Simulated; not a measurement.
# BH18N3Si6: one molecule under many settings, part 2 of 2

Gaussian basis; the settings change from run to run. The steps go on from the part before.

**7. r2SCAN50/aug-cc-pVTZ**

Options: atoms shaken by 0.15 Å, a point charge of 1.00 e beside it.

Contents of in.yaml:

```yaml
crystal:
  periodic: [false, false, false]
  atoms:
    - {symbol: Si, position_ang: [-0.812133, -1.818433, -1.954436]}
    - {symbol: N, position_ang: [-0.641376, -1.279686, -0.305699]}
    - {symbol: Si, position_ang: [-0.192154, -2.380852, 0.992717]}
    - {symbol: B, position_ang: [0.021945, 0.089580, -0.071795]}
    - {symbol: N, position_ang: [-0.906237, 1.293878, -0.459890]}
    - {symbol: Si, position_ang: [-2.506015, 1.328489, -0.131365]}
    - {symbol: Si, position_ang: [-0.014591, 2.374237, -1.276935]}
    - {symbol: N, position_ang: [1.333845, 0.185836, 0.534713]}
    - {symbol: Si, position_ang: [1.175302, 1.428338, 2.046824]}
    - {symbol: Si, position_ang: [2.648780, -0.530361, 0.912234]}
    - {symbol: H, position_ang: [-1.200079, -0.696458, -2.777681]}
    - {symbol: H, position_ang: [-2.331663, -2.198432, -1.867671]}
    - {symbol: H, position_ang: [-0.380911, -3.075435, -2.054212]}
    - {symbol: H, position_ang: [-1.462477, -3.653021, 0.617539]}
    - {symbol: H, position_ang: [-0.830630, -2.092656, 2.373747]}
    - {symbol: H, position_ang: [1.064902, -3.069967, 1.287975]}
    - {symbol: H, position_ang: [-2.614842, 0.347731, 1.095597]}
    - {symbol: H, position_ang: [-2.997723, 0.352776, -1.387921]}
    - {symbol: H, position_ang: [-2.843145, 2.218586, -0.491614]}
    - {symbol: H, position_ang: [1.421995, 2.066023, -1.331547]}
    - {symbol: H, position_ang: [-0.296998, 3.812870, -0.472506]}
    - {symbol: H, position_ang: [-0.603390, 2.783255, -2.623255]}
    - {symbol: H, position_ang: [-0.170522, 1.636634, 2.881441]}
    - {symbol: H, position_ang: [1.535780, 3.104100, 1.342166]}
    - {symbol: H, position_ang: [2.447439, 1.511177, 2.755475]}
    - {symbol: H, position_ang: [2.991425, -1.455546, 1.765591]}
    - {symbol: H, position_ang: [3.706389, 0.359315, 0.375966]}
    - {symbol: H, position_ang: [2.196262, -1.487757, -0.400195]}
basis:
  gaussian: {orbitals: aug-cc-pVTZ, point_charges: [{charge: 1.00, position_ang: [7.888, 0.149, 0.948]}]}
hamiltonian: {xc: {name: r2SCAN50}}
output: {forces: true}
```

Command:

```bash
$ dft run in.yaml --threads 5 --pin off --events-out ev --progress --plain --max-ram 66560MiB --backend cuda --devices 0, --max-vram 37GiB
```

Standard output, shortened:

```text
Functional definition: r2SCAN50
  name "r2SCAN50"
  cite "Bursch, Neugebauer, Ehlert & Grimme, J. Chem. Phys. 156, 134105 (2022) doi:10.1063/5.0086040"
  cite "Furness, Kaplan, Ning, Perdew & Sun, J. Phys. Chem. Lett. 11, 8208 (2020) doi:10.1021/acs.jpclett.0c02405"
  cite "Furness, Kaplan, Ning, Perdew & Sun, J. Phys. Chem. Lett. 11, 9248 (2020) doi:10.1021/acs.jpclett.0c03077"
  parent r2scan
[...]
4380 factors; their error is unknown
[...]
mean field -52691.74432594 eV, -1936.3858882313 hartree, gradient 3.9e-5 eV, S^2 0.000000; 0 other end points of the search recorded, 0 dependent functions left out
[...]
reference -52691.74435412 eV, -1936.3858892668 hartree; 64, 64 occupied and 834, 834 virtual orbitals, 4380 factors
Total energy: -52691.74435412 eV, -1936.3858892668 hartree
Atom 0 at    -0.812133    -1.818433    -1.954436 Å, force    -5.886237     1.948782     2.172634 eV/Å
[...]
Atom 18 at    -2.843145     2.218586    -0.491614 Å, force    -9.254355    23.401464    -7.590724 eV/Å
Atom 19 at     1.421995     2.066023    -1.331547 Å, force    -0.050045    -0.098460    -0.133411 eV/Å
Atom 20 at    -0.296998     3.812870    -0.472506 Å, force     0.794493    -1.720021    -1.093531 eV/Å
Atom 21 at    -0.603390     2.783255    -2.623255 Å, force     0.506572    -0.668295     0.455176 eV/Å
Atom 22 at    -0.170522     1.636634     2.881441 Å, force     1.659847    -0.850629    -0.997050 eV/Å
Atom 23 at     1.535780     3.104100     1.342166 Å, force    -0.949179    -2.922161     1.049838 eV/Å
Atom 24 at     2.447439     1.511177     2.755475 Å, force     0.288848    -1.149197     0.469628 eV/Å
Atom 25 at     2.991425    -1.455546     1.765591 Å, force     1.032087    -2.615498     3.897189 eV/Å
Atom 26 at     3.706389     0.359315     0.375966 Å, force     0.620660    -0.105271     0.716170 eV/Å
Atom 27 at     2.196262    -1.487757    -0.400195 Å, force     1.915255     0.150983     1.219639 eV/Å
Dipole moment:    -0.011729     0.299894     0.555495 e Å
```

Run time: 36 s. Hardware: 1 × H100 (card shared with other runs) with 5 threads of AMD EPYC 7R13, shared host; peak host memory 2 GiB.

Largest force 28.199 eV/Å, dipole 3.03 D.

**8. PBE/cc-pVTZ-DK**

Set apart from the defaults: charge +1, multiplicity 2, restricted open-shell orbitals, D3(BJ) with three-body dispersion, relativity set to scalar.

Contents of in.yaml:

```yaml
crystal:
  periodic: [false, false, false]
  atoms:
    - {symbol: Si, position_ang: [-1.060403, -1.851939, -1.852751]}
    - {symbol: N, position_ang: [-0.498397, -1.331429, -0.287009]}
    - {symbol: Si, position_ang: [-0.345974, -2.534371, 0.966551]}
    - {symbol: B, position_ang: [0.000403, -0.000531, -0.005096]}
    - {symbol: N, position_ang: [-0.747354, 1.160529, -0.443566]}
    - {symbol: Si, position_ang: [-2.488336, 1.066008, -0.401932]}
    - {symbol: Si, position_ang: [-0.024604, 2.563846, -1.183114]}
    - {symbol: N, position_ang: [1.194460, 0.168954, 0.798449]}
    - {symbol: Si, position_ang: [1.205763, 1.461736, 1.968902]}
    - {symbol: Si, position_ang: [2.677696, -0.708621, 0.537426]}
    - {symbol: H, position_ang: [-0.874548, -0.744804, -2.822263]}
    - {symbol: H, position_ang: [-2.483268, -2.277381, -1.827468]}
    - {symbol: H, position_ang: [-0.245911, -3.021773, -2.280780]}
    - {symbol: H, position_ang: [-1.228536, -3.668916, 0.585130]}
    - {symbol: H, position_ang: [-0.782803, -1.969512, 2.267277]}
    - {symbol: H, position_ang: [1.040387, -3.051484, 1.111364]}
    - {symbol: H, position_ang: [-2.934192, 0.490933, 0.891230]}
    - {symbol: H, position_ang: [-3.053421, 0.249445, -1.508414]}
    - {symbol: H, position_ang: [-2.999108, 2.455732, -0.541272]}
    - {symbol: H, position_ang: [1.431951, 2.329484, -1.337178]}
    - {symbol: H, position_ang: [-0.264259, 3.800834, -0.396642]}
    - {symbol: H, position_ang: [-0.635972, 2.756220, -2.526380]}
    - {symbol: H, position_ang: [-0.064621, 1.462295, 2.735672]}
    - {symbol: H, position_ang: [1.393192, 2.802235, 1.353818]}
    - {symbol: H, position_ang: [2.349681, 1.205286, 2.883914]}
    - {symbol: H, position_ang: [3.065755, -1.521941, 1.718121]}
    - {symbol: H, position_ang: [3.768264, 0.272439, 0.285720]}
    - {symbol: H, position_ang: [2.517556, -1.578674, -0.653210]}
basis:
  gaussian: {orbitals: cc-pVTZ-DK}
total_charge: 1
magnetization: {spin_polarized: false, initial_magnetization: 1}
hamiltonian: {xc: {name: PBE}, dispersion: d3bjatm, pseudopotentials: {relativity: scalar}}
output: {forces: true}
```

Same command.

Standard output, shortened:

```text
Functional definition: PBE
  name "PBE"
  cite "Perdew, Burke & Ernzerhof, Phys. Rev. Lett. 77, 3865 (1996) doi:10.1103/PhysRevLett.77.3865"
  parent pbe
[...]
3441 factors; their error is unknown
[...]
mean field -52775.37466226 eV, -1939.4592464043 hartree, gradient 1.7e-5 eV, S^2 0.750000; 18 other end points of the search recorded, 0 dependent functions left out
[...]
reference -52775.37473813 eV, -1939.4592491925 hartree; 64, 63 occupied and 512, 513 virtual orbitals, 3441 factors
Total energy: -52776.50243928 eV, -1939.5006914453 hartree
Relativity: scalar
Atom 0 at    -1.060403    -1.851939    -1.852751 Å, force    -0.200642    -0.441073    -1.278206 eV/Å
Atom 1 at    -0.498397    -1.331429    -0.287009 Å, force    -0.008494     0.430416     0.502529 eV/Å
Atom 2 at    -0.345974    -2.534371     0.966551 Å, force    -0.230242    -0.983697     0.662033 eV/Å
[...]
Atom 18 at    -2.999108     2.455732    -0.541272 Å, force     0.072508     0.140447    -0.069108 eV/Å
Atom 19 at     1.431951     2.329484    -1.337178 Å, force     0.107751    -0.124499     0.033315 eV/Å
Atom 20 at    -0.264259     3.800834    -0.396642 Å, force    -0.145262     0.063229     0.113779 eV/Å
Atom 21 at    -0.635972     2.756220    -2.526380 Å, force    -0.233905    -0.146083    -0.143101 eV/Å
Atom 22 at    -0.064621     1.462295     2.735672 Å, force    -0.175775    -0.059821    -0.011840 eV/Å
Atom 23 at     1.393192     2.802235     1.353818 Å, force    -0.012566     0.066070    -0.263131 eV/Å
Atom 24 at     2.349681     1.205286     2.883914 Å, force     0.098421    -0.068809    -0.001573 eV/Å
Atom 25 at     3.065755    -1.521941     1.718121 Å, force    -0.023113    -0.102210     0.236458 eV/Å
Atom 26 at     3.768264     0.272439     0.285720 Å, force     0.059081     0.276533     0.071872 eV/Å
Atom 27 at     2.517556    -1.578674    -0.653210 Å, force    -0.111387    -0.056359    -0.109444 eV/Å
Dipole moment:    -0.022024     0.038014    -0.023354 e Å
```

Wall time 57 s (1 × H100 (card shared with other runs) with 5 threads of AMD EPYC 7R13, shared host); peak host memory 1.5 GiB.

Largest force 1.445 eV/Å.

**9. wPBEh/x2c-TZVPPall**

Set apart from the defaults: atoms shaken by 0.15 Å, a grid of angular degree 23, a point charge of 0.50 e beside it, the search for lower states set to full.

Contents of in.yaml:

```yaml
crystal:
  periodic: [false, false, false]
  atoms:
    - {symbol: Si, position_ang: [-1.068692, -1.872411, -1.860590]}
    - {symbol: N, position_ang: [-0.509318, -1.357352, -0.409271]}
    - {symbol: Si, position_ang: [-0.326462, -2.594955, 1.064071]}
    - {symbol: B, position_ang: [0.008331, 0.055788, -0.245026]}
    - {symbol: N, position_ang: [-1.063240, 1.099086, -0.432044]}
    - {symbol: Si, position_ang: [-2.627174, 0.913988, -0.391566]}
    - {symbol: Si, position_ang: [-0.032062, 2.578969, -1.047570]}
    - {symbol: N, position_ang: [0.958567, 0.153395, 0.924729]}
    - {symbol: Si, position_ang: [1.284424, 1.675048, 2.229502]}
    - {symbol: Si, position_ang: [2.827046, -0.812140, 0.514784]}
    - {symbol: H, position_ang: [-1.006500, -0.604194, -2.787576]}
    - {symbol: H, position_ang: [-2.719814, -2.072154, -1.701435]}
    - {symbol: H, position_ang: [-0.007622, -3.284815, -2.292714]}
    - {symbol: H, position_ang: [-0.921978, -3.741605, 0.589757]}
    - {symbol: H, position_ang: [-0.752551, -2.195704, 2.248740]}
    - {symbol: H, position_ang: [1.004908, -3.054861, 1.089359]}
    - {symbol: H, position_ang: [-3.013014, 0.559175, 0.851932]}
    - {symbol: H, position_ang: [-2.819514, 0.506411, -1.448310]}
    - {symbol: H, position_ang: [-2.938499, 2.578877, -0.813683]}
    - {symbol: H, position_ang: [1.323331, 2.467247, -1.420850]}
    - {symbol: H, position_ang: [-0.416589, 3.854870, -0.626474]}
    - {symbol: H, position_ang: [-0.651536, 2.695829, -2.431527]}
    - {symbol: H, position_ang: [0.153261, 1.472848, 2.738159]}
    - {symbol: H, position_ang: [1.313525, 2.717267, 1.508092]}
    - {symbol: H, position_ang: [2.107312, 1.107111, 2.965290]}
    - {symbol: H, position_ang: [3.408051, -1.570456, 2.049628]}
    - {symbol: H, position_ang: [3.835194, 0.427217, 0.180761]}
    - {symbol: H, position_ang: [2.548474, -1.513047, -0.432896]}
basis:
  gaussian: {orbitals: x2c-TZVPPall, final_grid: {core_spheres: 8, valence_spheres: 7, degree: 23}, point_charges: [{charge: 0.50, position_ang: [8.169, 0.640, 0.893]}]}
hamiltonian: {xc: {name: wPBEh}}
scf: {lower_state_search: full}
```

Launched as before.

Standard output, shortened:

```text
Functional definition: wPBEh
  name "wPBEh"
  cite "Heyd, Scuseria & Ernzerhof, J. Chem. Phys. 118, 8207 (2003) doi:10.1063/1.1564060"
  cite "Krukau, Vydrov, Izmaylov & Scuseria, J. Chem. Phys. 125, 224106 (2006) doi:10.1063/1.2404663"
  cite "Heyd & Scuseria, J. Chem. Phys. 120, 7274 (2004) doi:10.1063/1.1668634"
  cite "Ernzerhof & Perdew, J. Chem. Phys. 109, 3313 (1998) doi:10.1063/1.476928"
  cite "Perdew, Burke & Ernzerhof, Phys. Rev. Lett. 77, 3865 (1996) doi:10.1103/PhysRevLett.77.3865"
  parent pbe
[...]
3509 factors; their error is unknown
231 factors; integrals over basis functions are off by at most 4.0e-7 eV
[...]
mean field -52779.56484033 eV, -1939.6132326082 hartree, gradient 5.0e-5 eV, S^2 0.000000; 0 other end points of the search recorded, 0 dependent functions left out
reference -52779.56491419 eV, -1939.6132353226 hartree; 64, 64 occupied and 564, 564 virtual orbitals, 3509 factors
Total energy: -52779.56491419 eV, -1939.6132353226 hartree
Relativity: scalar
```

It took 7 s on 1 × H100 (card shared with other runs) with 5 threads of AMD EPYC 7R13, shared host; peak host memory 1.4 GiB.

**10. SPW92/6-31++G****

Set apart from the defaults: high accuracy.

Contents of in.yaml:

```yaml
crystal:
  periodic: [false, false, false]
  atoms:
    - {symbol: Si, position_ang: [-1.060403, -1.851939, -1.852751]}
    - {symbol: N, position_ang: [-0.498397, -1.331429, -0.287009]}
    - {symbol: Si, position_ang: [-0.345974, -2.534371, 0.966551]}
    - {symbol: B, position_ang: [0.000403, -0.000531, -0.005096]}
    - {symbol: N, position_ang: [-0.747354, 1.160529, -0.443566]}
    - {symbol: Si, position_ang: [-2.488336, 1.066008, -0.401932]}
    - {symbol: Si, position_ang: [-0.024604, 2.563846, -1.183114]}
    - {symbol: N, position_ang: [1.194460, 0.168954, 0.798449]}
    - {symbol: Si, position_ang: [1.205763, 1.461736, 1.968902]}
    - {symbol: Si, position_ang: [2.677696, -0.708621, 0.537426]}
    - {symbol: H, position_ang: [-0.874548, -0.744804, -2.822263]}
    - {symbol: H, position_ang: [-2.483268, -2.277381, -1.827468]}
    - {symbol: H, position_ang: [-0.245911, -3.021773, -2.280780]}
    - {symbol: H, position_ang: [-1.228536, -3.668916, 0.585130]}
    - {symbol: H, position_ang: [-0.782803, -1.969512, 2.267277]}
    - {symbol: H, position_ang: [1.040387, -3.051484, 1.111364]}
    - {symbol: H, position_ang: [-2.934192, 0.490933, 0.891230]}
    - {symbol: H, position_ang: [-3.053421, 0.249445, -1.508414]}
    - {symbol: H, position_ang: [-2.999108, 2.455732, -0.541272]}
    - {symbol: H, position_ang: [1.431951, 2.329484, -1.337178]}
    - {symbol: H, position_ang: [-0.264259, 3.800834, -0.396642]}
    - {symbol: H, position_ang: [-0.635972, 2.756220, -2.526380]}
    - {symbol: H, position_ang: [-0.064621, 1.462295, 2.735672]}
    - {symbol: H, position_ang: [1.393192, 2.802235, 1.353818]}
    - {symbol: H, position_ang: [2.349681, 1.205286, 2.883914]}
    - {symbol: H, position_ang: [3.065755, -1.521941, 1.718121]}
    - {symbol: H, position_ang: [3.768264, 0.272439, 0.285720]}
    - {symbol: H, position_ang: [2.517556, -1.578674, -0.653210]}
basis:
  gaussian: {orbitals: "6-31++G**"}
hamiltonian: {xc: {name: SPW92}}
accuracy: high
output: {forces: true}
```

The command is unchanged.

Standard output, shortened:

```text
Functional definition: SPW92
  name "SPW92"
  cite "Dirac, Proc. Camb. Phil. Soc. 26, 376 (1930) doi:10.1017/S0305004100016108"
  cite "Slater, Phys. Rev. 81, 385 (1951) doi:10.1103/PhysRev.81.385"
  cite "Perdew & Wang, Phys. Rev. B 45, 13244 (1992) doi:10.1103/PhysRevB.45.13244"
[...]
6918 factors; integrals over basis functions are off by at most 3.2e-8 eV
[...]
mean field -52470.95575157 eV, -1928.2720577792 hartree, gradient 6.4e-8 eV, S^2 0.000000; 0 other end points of the search recorded, 0 dependent functions left out
[...]
reference -52470.95576155 eV, -1928.2720581458 hartree; 64, 64 occupied and 258, 258 virtual orbitals, 6918 factors
Total energy: -52470.95576155 eV, -1928.2720581458 hartree
Atom 0 at    -1.060403    -1.851939    -1.852751 Å, force    -0.049107     0.006207     0.011607 eV/Å
[...]
Atom 18 at    -2.999108     2.455732    -0.541272 Å, force    -0.066293     0.244801    -0.026944 eV/Å
Atom 19 at     1.431951     2.329484    -1.337178 Å, force     0.267095    -0.068081     0.004178 eV/Å
Atom 20 at    -0.264259     3.800834    -0.396642 Å, force    -0.042916     0.222749     0.160179 eV/Å
Atom 21 at    -0.635972     2.756220    -2.526380 Å, force    -0.115120     0.021262    -0.229426 eV/Å
Atom 22 at    -0.064621     1.462295     2.735672 Å, force    -0.229749    -0.009254     0.123284 eV/Å
Atom 23 at     1.393192     2.802235     1.353818 Å, force     0.030679     0.261412    -0.157737 eV/Å
Atom 24 at     2.349681     1.205286     2.883914 Å, force     0.201854    -0.061344     0.143888 eV/Å
Atom 25 at     3.065755    -1.521941     1.718121 Å, force     0.057197    -0.155454     0.222957 eV/Å
Atom 26 at     3.768264     0.272439     0.285720 Å, force     0.178406     0.181320    -0.041071 eV/Å
Atom 27 at     2.517556    -1.578674    -0.653210 Å, force    -0.069157    -0.162493    -0.211572 eV/Å
Dipole moment:    -0.010161     0.000226     0.015545 e Å
```

It took 12 s on 1 × H100 (card shared with other runs) with 5 threads of AMD EPYC 7R13, shared host; peak host memory 1.6 GiB.

Largest force 0.322 eV/Å, dipole 0.09 D.

**11. All runs side by side**

```csv
level,charge,multiplicity,geometry,functions,energy (eV),time
PBE0-DH/def2-TZVPD,0,1,shaken,568,-52757.412,38 s
RPBE/pcseg-2,0,1,shaken,576,-52697.528,15 s
r2SCANh/aug-cc-pVDZ,0,1,shaken,416,-52698.926,30 s
B3LYP/def2-TZVPP,0,1,shaken,628,-52705.654,44 s
r2SCAN50/STO-3G,0,1,relaxed,92,-52090.909,4.1 s
r2SCAN50/aug-cc-pVTZ,0,1,"shaken, point charge",898,-52691.744,36 s
PBE/cc-pVTZ-DK,1,2,relaxed,576,-52776.502,57 s
wPBEh/x2c-TZVPPall,0,1,"shaken, point charge",628,-52779.565,7 s
SPW92/6-31++G**,0,1,relaxed,322,-52470.956,12 s
```

**12. What came out**

This closing draws on all 2 parts.

| quantity | value |
| --- | --- |
| runs | 9 |
| quickest | r2SCAN50/STO-3G, 4.1 s |
| slowest | PBE/cc-pVTZ-DK, 57 s |
| spread of total energies, same state and geometry | 380.0 eV |
| dipole, same state and geometry | 0.09 to 0.12 D |

In words: PBE/cc-pVTZ-DK took 14 times as long as r2SCAN50/STO-3G. The jobs differ in tasks and options as well as level. At the PBE0-D4/def2-TZVP geometry and in the same state, runs without warnings or point charges leave forces up to 1.42 eV/Å (r2SCAN50/STO-3G), against 55.0 eV/Å where the atoms were moved.
